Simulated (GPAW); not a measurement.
TePtSe: relaxation of cell and atoms with LDA

Crystal: TePtSe.

```
CELL_PARAMETERS angstrom
3.90767 0.00000 0.00000
-1.95383 3.38414 0.00000
0.00000 0.00000 5.34241
ATOMIC_POSITIONS crystal
Pt 0.33333 0.66667 0.99249
Te 0.00000 0.00000 0.25261
Se 0.66667 0.33333 0.75490
```

The cell comes from a database or a generator and needn't be the stable form of this composition.

- Program: GPAW 26.7.0
- Task: relaxation of cell and atoms
- Functional: LDA
- Potentials or basis: the program's PAW data sets (release 1.2.1) made for this functional
- Cutoff: 600 eV
- Basis: pw
- k mesh: 8 × 8 × 5
- Occupations: fermi-dirac, width 0.05 eV
- Spin: no spin polarisation
- Target pressure: 20 GPa
- Maxiter: 150
- Optimizer: BFGS
- Fmax: 0.02 eV/Å
- Max steps: 60
- Target pressure: 20 GPa
- Convergence: density=1e-05 forces=0.0001

| Quantity | Value |
| --- | --- |
| Relaxed volume | 18.13 Å³/atom |
| Relaxed cell | a = 3.771 Å, b = 3.771 Å, c = 4.415 Å, α = 90.00°, β = 90.00°, γ = 120.00° |
| Space group after relaxing (to 0.05 Å) | P3m1 (No. 156) |
| Energy change on relaxing (the enthalpy is what falls) | +119.7 meV/atom |
| Ionic steps | 13 |
| Pressure after relaxing | 20.0 GPa |
| Band gap on the k mesh | none (metal or under the smearing width) |

Forces on the atoms (eV/Å):
```
Pt   0.000  0.000  0.001
Te   0.000  0.000  0.001
Se   0.000  0.000 -0.003
```

Step by step:
```
step  energy change (eV)  largest force (eV/Å)  pressure (GPa)  volume (Å³)
   1              0.0000                0.2632           -5.13        70.65
   2             -0.0509                0.4498            0.86        67.02
   3              0.5315                2.5955           24.63        57.94
   4              0.3823                1.9953           21.18        58.15
   5              0.3414                0.5138           18.51        55.42
   6              0.4210                0.5280           19.88        54.62
   7              0.4296                0.4648           20.39        54.42
   8              0.4084                0.4772           20.98        54.29
   9              0.3852                0.5681           20.56        54.40
  10              0.3380                0.5017           19.41        54.63
  11              0.3349                0.2727           19.29        54.59
  12              0.3514                0.0407           19.74        54.44
  13              0.3590                0.0027           19.96        54.38
```

Final structure:
```
Pt Te Se
1.0
     3.77119    0.00000    0.00000
    -1.88560    3.26595    0.00000
     0.00000    0.00000    4.41510
Pt Te Se
1 1 1
Direct
  0.33333 0.66667 0.98866
  0.00000 0.00000 0.29283
  0.66667 0.33333 0.71851
```

Levels at points of the mesh, in eV from the Fermi level:
| k point | band 10 | band 11 | band 12 | band 13 | band 14 | band 15 | band 16 | band 17 | band 18 | band 19 |
| --- | --- | --- | --- | --- | --- | --- | --- | --- | --- | --- |
| (0.00, 0.00, 0.00) | -4.38 | -2.90 | -1.00 | -1.00 | 0.48 | 0.48 | 1.04 | 2.68 | 5.34 | 6.57 |
| (0.50, 0.50, 0.00) | -4.65 | -3.96 | -3.92 | -3.49 | -2.98 | 0.29 | 3.56 | 4.96 | 6.32 | 6.46 |

Wall time 9.6 min on 1 thread of Intel(R) Xeon(R) Platinum 8375C CPU @ 2.90GHz (Ice Lake), with other jobs on the host, peak memory 0.36 GiB.

Caveat: the real-space grid changes only in steps as the cell moves; the volume moved by over 15 % at a fixed basis, so the end points are rough. The run has no spin-orbit coupling, so splittings on Pt, Te are missing.
